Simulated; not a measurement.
# SiO2: the cost of one run

Program: an electronic-structure code. Level of theory: DFT PBE, scalar-relativistic, plane waves, PAW. These are calculated values, not measurements.

73 further runs of the same task are left out: 73 set aside as unsound or not needed. Runs told in other sessions of the task aren't counted.

**1. Starting point**

Symmetry: P3_121, No. 152, trigonal system. Conventional cell: a = 5.022 Å, b = 5.022 Å, c = 5.510 Å, α = 90.00°, β = 90.00°, γ = 120.00°. Around Si (site symmetry 2) lie 4 O at 1.63 Å. O (site symmetry 1) has 2 Si at 1.63 Å in its first shell of neighbours.

Coordinates:

```cif
data_structure
_symmetry_space_group_name_H-M 'P3_121'
_symmetry_Int_Tables_number 152
_cell_length_a 5.0216
_cell_length_b 5.0216
_cell_length_c 5.5097
_cell_angle_alpha 90.000
_cell_angle_beta 90.000
_cell_angle_gamma 120.000
_cell_volume 120.32
loop_
_atom_site_label
_atom_site_type_symbol
_atom_site_symmetry_multiplicity
_atom_site_Wyckoff_symbol
_atom_site_fract_x
_atom_site_fract_y
_atom_site_fract_z
_atom_site_occupancy
Si1 Si 3 a 0.47661 0.00000 0.33333 1
O1 O 6 c 0.41453 0.25570 0.20539 1
```

This cell was relaxed beforehand with the same method: volume 13.37 Å³/atom, gap on the mesh 5.68 eV.

**2. The scan**

Atoms count from 1 in the order of the input.

The energy is mapped over a free internal coordinate and the cell.

- shift of Si1 along [1 0 0], its symmetry partners moved as symmetry demands (measured in the relaxed cell): 11 values from −0.15 to 0.15 Å
- c/a of the conventional cell at fixed volume: 11 values from 0.878 to 1.317

Nothing else is relaxed (all other coordinates fixed). Energies count from the relaxed crystal. Points are written as (first, second).

**3. Grid point (0.12 Å, 0.922)**

Input file input.yaml:

```yaml
crystal:
  lattice:
    - [5.322187882, 0.0, 0.0]
    - [-2.661093941, 4.6091499096, 0.0]
    - [0.0, 0.0, 4.9049283521]
  atoms:
    - { symbol: Si, position: [0.5005058737, 0.0, 0.3333333333] }
    - { symbol: Si, position: [0.0, 0.5005058737, 0.6666666667] }
    - { symbol: Si, position: [0.4994941263, 0.4994941263, 0.0] }
    - { symbol: O, position: [0.4145274489, 0.2557006051, 0.205385241] }
    - { symbol: O, position: [0.7442993949, 0.1588268438, 0.5387185743] }
    - { symbol: O, position: [0.8411731562, 0.5854725511, 0.8720519076] }
    - { symbol: O, position: [0.2557006051, 0.4145274489, 0.794614759] }
    - { symbol: O, position: [0.1588268438, 0.7442993949, 0.4612814257] }
    - { symbol: O, position: [0.5854725511, 0.8411731562, 0.1279480924] }
basis:
  ecutwfc: 520.0
kpoints:
  mp_grid: { grid: [6, 6, 4] }
hamiltonian:
  xc: pbe
  pseudopotentials: { kind: paw, paw: { folder: soft_1 } }
scf:
  occupations: { method: gaussian, width: 0.05 }
output:
  forces: true
  stress: true
  eigenvalues: true
```

Run with:

```bash
$ dft run input.yaml --threads 2 --pin off --max-ram 4096MiB --backend cpu --events-out ev --progress --plain --runs-dir out
```

**Question.** How long does this run take on 2 threads of AMD EPYC 9R45 (Zen 5), shared host, and how much memory does it need?

About 1.9 s, with a peak of 0.45 GiB.
